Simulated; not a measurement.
# C9H14O3S2: single points with varied inputs, part 2 of 2

Gaussian basis; the settings change from run to run.

## 4. wB97/6-31++G**

Options: finite nuclei, a point charge of 1.00 e beside it.

The input, in.yaml:

```yaml
crystal:
  periodic: [false, false, false]
  atoms:
    - {symbol: C, position_ang: [-1.474181, 0.098836, -3.641847]}
    - {symbol: S, position_ang: [-0.766806, 0.313509, -2.016872]}
    - {symbol: O, position_ang: [0.704923, 0.158530, -2.197016]}
    - {symbol: O, position_ang: [-1.194251, 1.633759, -1.543699]}
    - {symbol: O, position_ang: [-1.327469, -0.834368, -1.218329]}
    - {symbol: H, position_ang: [-1.185037, -0.888080, -4.024207]}
    - {symbol: H, position_ang: [-2.565284, 0.175176, -3.553082]}
    - {symbol: H, position_ang: [-1.084143, 0.894958, -4.288790]}
    - {symbol: C, position_ang: [0.653345, -2.256781, 2.326378]}
    - {symbol: S, position_ang: [-0.166846, -1.657714, 0.819837]}
    - {symbol: C, position_ang: [1.051412, -2.155010, -0.404936]}
    - {symbol: C, position_ang: [0.033357, 0.092628, 1.060232]}
    - {symbol: C, position_ang: [-1.110803, 0.779264, 1.456761]}
    - {symbol: C, position_ang: [-1.029106, 2.151412, 1.660156]}
    - {symbol: C, position_ang: [0.172959, 2.818843, 1.439515]}
    - {symbol: C, position_ang: [1.300642, 2.118552, 1.017543]}
    - {symbol: C, position_ang: [1.239728, 0.742639, 0.821928]}
    - {symbol: H, position_ang: [0.031158, -1.954049, 3.179119]}
    - {symbol: H, position_ang: [0.693207, -3.354057, 2.271848]}
    - {symbol: H, position_ang: [1.662355, -1.834733, 2.426912]}
    - {symbol: H, position_ang: [0.684572, -3.102250, -0.820765]}
    - {symbol: H, position_ang: [1.055125, -1.369988, -1.193559]}
    - {symbol: H, position_ang: [2.031587, -2.284534, 0.071908]}
    - {symbol: H, position_ang: [-2.061318, 0.252315, 1.556493]}
    - {symbol: H, position_ang: [-1.921507, 2.706882, 1.954728]}
    - {symbol: H, position_ang: [0.225549, 3.901588, 1.572959]}
    - {symbol: H, position_ang: [2.233036, 2.648311, 0.812626]}
    - {symbol: H, position_ang: [2.113795, 0.204372, 0.454149]}
basis:
  gaussian: {orbitals: "6-31++G**", nuclear_model: gaussian, point_charges: [{charge: 1.00, position_ang: [6.930, -0.872, -0.736]}]}
hamiltonian: {xc: {name: wB97}}
scf: {omitted_lower_state_checks: [starts]}
output: {forces: true}
```

Launch:

```
dft run in.yaml --threads 4 --pin off --events-out ev --progress --plain --max-ram 6963MiB
```

The program printed:

```text
Functional definition: wB97
  name "wB97"
  cite "Chai & Head-Gordon, J. Chem. Phys. 128, 084106 (2008) doi:10.1063/1.2834918"
  cite "Becke, J. Chem. Phys. 107, 8554 (1997) doi:10.1063/1.475007"
  parameter omega = 0.4/bohr
  parameter cx1 = 1.13116
  parameter cx2 = -2.74915
  parameter cx3 = 12.0900
  parameter cx4 = -5.71642
  parameter css1 = -2.55352
  parameter css2 = 11.8926
  parameter css3 = -26.9452
  parameter css4 = 17.0927
  parameter cos1 = 3.99051
  parameter cos2 = -17.0066
  parameter cos3 = 1.07292
  parameter cos4 = 8.88211
  # The coefficients of nought are those of the uniform gas.
  exchange = spin_sum(e_x_unif_sr(omega)*poly(b97_u_x, 1, cx1, cx2, cx3, cx4)) + exact_x_lr(omega)
  correlation = spin_sum(e_c_pw_same_spin*poly(b97_u_same, 1, css1, css2, css3, css4))
      + integral(e_c_pw_opposite_spin*poly(b97_u_opposite, 1, cos1, cos2, cos3, cos4))
these checks for a lower state are left out or cut short: starts
3546 factors; their error is unknown
1256 factors; integrals over basis functions are off by at most 1.5e-5 eV
mean field evaluation 1: about -37350.7196 eV, gradient 9.3e1 eV
mean field evaluation 2: about -37354.4690 eV, gradient 8.9e1 eV
mean field evaluation 4: about -37367.9382 eV, gradient 3.6e0 eV
mean field evaluation 8: about -37367.9761 eV, gradient 2.2e-1 eV
mean field evaluation 16: about -37367.7507 eV, gradient 3.0e-3 eV
mean field -37367.75066913 eV, -1373.2395083192 hartree, gradient 5.8e-5 eV, S^2 0.000000; 0 other end points of the search recorded, 0 dependent functions left out
the calculation of the forces begins
reference -37367.75062739 eV, -1373.2395067853 hartree; 62, 62 occupied and 296, 296 virtual orbitals, 3546 factors
Total energy: -37367.75062739 eV, -1373.2395067853 hartree
Atom 0 at    -1.474181     0.098836    -3.641847 Å, force     0.022081     0.045932    -0.023305 eV/Å
Atom 1 at    -0.766806     0.313509    -2.016872 Å, force    -0.727286    -0.209176    -0.704044 eV/Å
Atom 2 at     0.704923     0.158530    -2.197016 Å, force     0.307167     0.057942    -0.000157 eV/Å
Atom 3 at    -1.194251     1.633759    -1.543699 Å, force     0.108297     0.094224     0.148913 eV/Å
Atom 4 at    -1.327469    -0.834368    -1.218329 Å, force     0.110360     0.225174    -0.221390 eV/Å
Atom 5 at    -1.185037    -0.888080    -4.024207 Å, force    -0.046357     0.145420     0.055193 eV/Å
Atom 6 at    -2.565284     0.175176    -3.553082 Å, force     0.168885    -0.006897    -0.008639 eV/Å
Atom 7 at    -1.084143     0.894958    -4.288790 Å, force    -0.069769    -0.110510     0.081773 eV/Å
Atom 8 at     0.653345    -2.256781     2.326378 Å, force    -0.119837    -0.035344    -0.098198 eV/Å
Atom 9 at    -0.166846    -1.657714     0.819837 Å, force     0.293724    -0.191332     0.516523 eV/Å
Atom 10 at     1.051412    -2.155010    -0.404936 Å, force    -0.101078     0.058779    -0.117324 eV/Å
Atom 11 at     0.033357     0.092628     1.060232 Å, force    -0.047024    -0.090650     0.043718 eV/Å
Atom 12 at    -1.110803     0.779264     1.456761 Å, force    -0.061476    -0.084185     0.062510 eV/Å
Atom 13 at    -1.029106     2.151412     1.660156 Å, force    -0.165532     0.164869     0.086901 eV/Å
Atom 14 at     0.172959     2.818843     1.439515 Å, force    -0.022915     0.210698     0.043258 eV/Å
Atom 15 at     1.300642     2.118552     1.017543 Å, force     0.212820     0.039185    -0.046926 eV/Å
Atom 16 at     1.239728     0.742639     0.821928 Å, force     0.082273     0.005211     0.119917 eV/Å
Atom 17 at     0.031158    -1.954049     3.179119 Å, force     0.123953    -0.060657    -0.096775 eV/Å
Atom 18 at     0.693207    -3.354057     2.271848 Å, force     0.001589     0.152834     0.045224 eV/Å
Atom 19 at     1.662355    -1.834733     2.426912 Å, force    -0.145970    -0.038783    -0.007971 eV/Å
Atom 20 at     0.684572    -3.102250    -0.820765 Å, force     0.114998     0.111905     0.034236 eV/Å
Atom 21 at     1.055125    -1.369988    -1.193559 Å, force     0.095961    -0.327921     0.217756 eV/Å
Atom 22 at     2.031587    -2.284534     0.071908 Å, force    -0.107694    -0.014830    -0.012134 eV/Å
Atom 23 at    -2.061318     0.252315     1.556493 Å, force     0.085795     0.064082    -0.013603 eV/Å
Atom 24 at    -1.921507     2.706882     1.954728 Å, force     0.126468    -0.073140    -0.044262 eV/Å
Atom 25 at     0.225549     3.901588     1.572959 Å, force    -0.010914    -0.143851    -0.019909 eV/Å
Atom 26 at     2.233036     2.648311     0.812626 Å, force    -0.126758    -0.022854     0.027114 eV/Å
Atom 27 at     2.113795     0.204372     0.454149 Å, force    -0.096705    -0.006737    -0.004496 eV/Å
Dipole moment:     0.147952    -0.845669     1.303299 e Å
Checks for a lower state left out: starts
```

It took 53 s on 4 threads of Arm Neoverse V2, shared host; peak memory 2 GiB.

Largest force 1.034 eV/Å, dipole 7.50 D.

## 5. wB97/6-31G*

Options: charge -1, multiplicity 2, relativity set to none, the search for lower states set to off.

in.yaml: that of step 4 with these lines changed.

```diff
@@ -32,5 +32,6 @@
 basis:
-  gaussian: {orbitals: "6-31++G**", nuclear_model: gaussian, point_charges: [{charge: 1.00, position_ang: [6.930, -0.872, -0.736]}]}
-hamiltonian: {xc: {name: wB97}}
-scf: {omitted_lower_state_checks: [starts]}
-output: {forces: true}
+  gaussian: {orbitals: "6-31G*"}
+total_charge: -1
+magnetization: {spin_polarized: true, initial_magnetization: 1}
+hamiltonian: {xc: {name: wB97}, pseudopotentials: {relativity: none}}
+scf: {lower_state_search: off}
```

Launched as before.

The program printed:

```text
Functional definition: wB97
  name "wB97"
  cite "Chai & Head-Gordon, J. Chem. Phys. 128, 084106 (2008) doi:10.1063/1.2834918"
  cite "Becke, J. Chem. Phys. 107, 8554 (1997) doi:10.1063/1.475007"
  parameter omega = 0.4/bohr
  parameter cx1 = 1.13116
  parameter cx2 = -2.74915
  parameter cx3 = 12.0900
  parameter cx4 = -5.71642
  parameter css1 = -2.55352
  parameter css2 = 11.8926
  parameter css3 = -26.9452
  parameter css4 = 17.0927
  parameter cos1 = 3.99051
  parameter cos2 = -17.0066
  parameter cos3 = 1.07292
  parameter cos4 = 8.88211
  # The coefficients of nought are those of the uniform gas.
  exchange = spin_sum(e_x_unif_sr(omega)*poly(b97_u_x, 1, cx1, cx2, cx3, cx4)) + exact_x_lr(omega)
  correlation = spin_sum(e_c_pw_same_spin*poly(b97_u_same, 1, css1, css2, css3, css4))
      + integral(e_c_pw_opposite_spin*poly(b97_u_opposite, 1, cos1, cos2, cos3, cos4))
these checks for a lower state are left out or cut short: stability, starts, cluster_reference, orbital_swaps, neighbouring_geometries, increment
2928 factors; their error is unknown
914 factors; integrals over basis functions are off by at most 1.2e-5 eV
mean field evaluation 1: about -37352.9400 eV, gradient 5.6e1 eV
mean field evaluation 2: about -37353.0804 eV, gradient 6.0e1 eV
mean field evaluation 4: about -37365.6537 eV, gradient 2.9e0 eV
mean field evaluation 8: about -37365.7107 eV, gradient 2.8e-1 eV
mean field evaluation 16: about -37365.4909 eV, gradient 4.0e-2 eV
mean field evaluation 32: about -37365.4914 eV, gradient 2.9e-4 eV
mean field -37365.49135398 eV, -1373.1564800191 hartree, gradient 5.8e-6 eV, S^2 0.777017; 0 other end points of the search recorded, 0 dependent functions left out
reference -37365.49134282 eV, -1373.1564796091 hartree; 63, 62 occupied and 183, 184 virtual orbitals, 2928 factors
Total energy: -37365.49134282 eV, -1373.1564796091 hartree
Checks for a lower state left out: stability, starts, cluster_reference, orbital_swaps, neighbouring_geometries, increment
```

Run time: 32 s. Hardware: 4 threads of Arm Neoverse V2, shared host; peak memory 0.98 GiB.

⟨S²⟩ 0.777.

## 6. All runs side by side

```
           level  charge  multiplicity               geometry  functions  energy (eV)   time
  wB97X-V/6-31G*       0             1                 shaken        246   -37353.406   35 s
LC-wPBE/def2-SVP       1             2                 scaled        274   -37293.230  3 min
  wB97/6-31++G**       0             1  relaxed, point charge        358   -37367.751   53 s
     wB97/6-31G*      -1             2                relaxed        246   -37365.491   32 s
```

## 7. What came out

The summary covers parts 1 to 2.

| quantity | value |
| --- | --- |
| runs | 4 |
| quickest | wB97/6-31G*, 32 s |
| slowest | LC-wPBE/def2-SVP, 3 min |

The runs differ in state or geometry as well as level, so their energies can't be set against each other. LC-wPBE/def2-SVP took 6 times as long as wB97/6-31G*. The jobs differ in tasks and options as well as level.
